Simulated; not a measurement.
# ScSbS3: a trial structure relaxed

Aim: relax a trial structure of ScSbS3 and see where it ends.

Program: an electronic-structure code. Level of theory: DFT PBE, scalar-relativistic, plane waves, PAW. These are calculated values, not measurements.

### Step 1. The starting structure

It takes space group P4mm (No. 99, tetragonal). The conventional cell has a = 4.499 Å, b = 4.499 Å, c = 4.993 Å, α = 90.00°, β = 90.00°, γ = 90.00°. Sc (site symmetry 4mm) is surrounded by 8 S at 2.92 to 3.24 Å. Around Sb (site symmetry 4mm) lie 5 S at 2.07 to 2.30 Å. S (site symmetry 2mm) has 2 Sb at 2.30 Å and 2 Sc at 2.92 Å in its first shell of neighbours. S (site symmetry 4mm) is surrounded by 1 Sb at 2.07 Å.

Coordinates:

```cif
data_structure
_symmetry_space_group_name_H-M 'P4mm'
_symmetry_Int_Tables_number 99
_cell_length_a 4.4989
_cell_length_b 4.4989
_cell_length_c 4.9926
_cell_angle_alpha 90.000
_cell_angle_beta 90.000
_cell_angle_gamma 90.000
_cell_volume 101.05
loop_
_atom_site_label
_atom_site_type_symbol
_atom_site_symmetry_multiplicity
_atom_site_Wyckoff_symbol
_atom_site_fract_x
_atom_site_fract_y
_atom_site_fract_z
_atom_site_occupancy
Sc1 Sc 1 b 0.50000 0.50000 0.32788 1
Sb1 Sb 1 a 0.00000 0.00000 0.79487 1
S1 S 2 c 0.00000 0.50000 0.70218 1
S2 S 1 a 0.00000 0.00000 0.20916 1
```

A structure generator made this guess: species swapped into a database cell of LaWN3 (P4mm, No. 99), with Sc on the La sites, Sb on the W sites and S on the N sites. Its size is a rough estimate.

### Step 2. Probe: one point on a coarse mesh

Input file input.yaml:

```yaml
crystal:
  lattice:
    - [4.49894318, 0.0, 0.0]
    - [0.0, 4.49894318, 0.0]
    - [0.0, 0.0, 4.99259195]
  atoms:
    - { symbol: Sc, position: [0.5, 0.5, 0.32787961] }
    - { symbol: Sb, position: [0.0, 0.0, 0.79486507] }
    - { symbol: S, position: [0.0, 0.5, 0.70218331] }
    - { symbol: S, position: [0.5, 0.0, 0.70218331] }
    - { symbol: S, position: [0.0, 0.0, 0.2091587] }
basis:
  ecutwfc: 420
kpoints:
  mp_grid: { grid: [4, 4, 4] }
hamiltonian:
  xc: pbe
scf:
  occupations: { method: gaussian, width: 0.1 }
  lower_state_search: "off"
output:
  forces: true
  stress: true
  eigenvalues: true
```

Started as:

```bash
dft run input.yaml --threads 1 --pin off --max-ram 2560MiB --backend cpu --events-out ev --progress --plain --runs-dir out
```

The log of the run, shortened:

```text
[...]
SCF converged after 8 iterations
Free energy (F): -11325.319858 eV
[...]
E sigma→0 (E₀):  -11325.306119 eV
Entropy (-TS):   -0.027479 eV (-5.496 meV/atom)
Fermi energy:    10.925020 eV
[...]
--- Forces (eV/Å), atoms counted from 1 ---
  atom   1  Sc     0.00000000     0.00000000     1.35535638
  atom   2  Sb    -0.00000000     0.00000000    -4.66425755
  atom   3  S     -0.00000000     0.00000000    -2.09147499
  atom   4  S     -0.00000000     0.00000000    -2.09147499
  atom   5  S      0.00000000     0.00000000     7.49179324
[...]
--- Stress (GPa, compression-positive) ---
       21.695057       0.000000       0.000000
        0.000000      21.695057       0.000000
       -0.000000       0.000000      30.081805
  P = ⅓ Tr σ = 24.4906 GPa (244.906 kbar)
--- Band table (eV; the first three rows and the last of 18) ---
  k-point 0: bands = ["-40.5893", "-20.3440", "-20.2938", "-20.1473", "-20.1473", "-20.1410", "-19.1918", "-19.1918", "-19.1780", "-7.0726", "-3.2178", "-2.4873", "1.8656", "1.9933", "1.9933", "5.4160", "7.1742", "7.1742", "7.2782", "7.6689", "7.7388", "7.7388", "10.8325", "10.8630", [...]
[...]
```

Run time: 10 s. Hardware: 1 thread of Intel Xeon at 2.50GHz (Skylake/Cascade Lake), shared host; peak memory 0.36 GiB.

Read-out: pressure 24.5 GPa, largest force 7.49 eV/Å, gap on this mesh none (metal). A guess like this is first relaxed loosely on the coarse mesh.

[end of part 1 of 3]
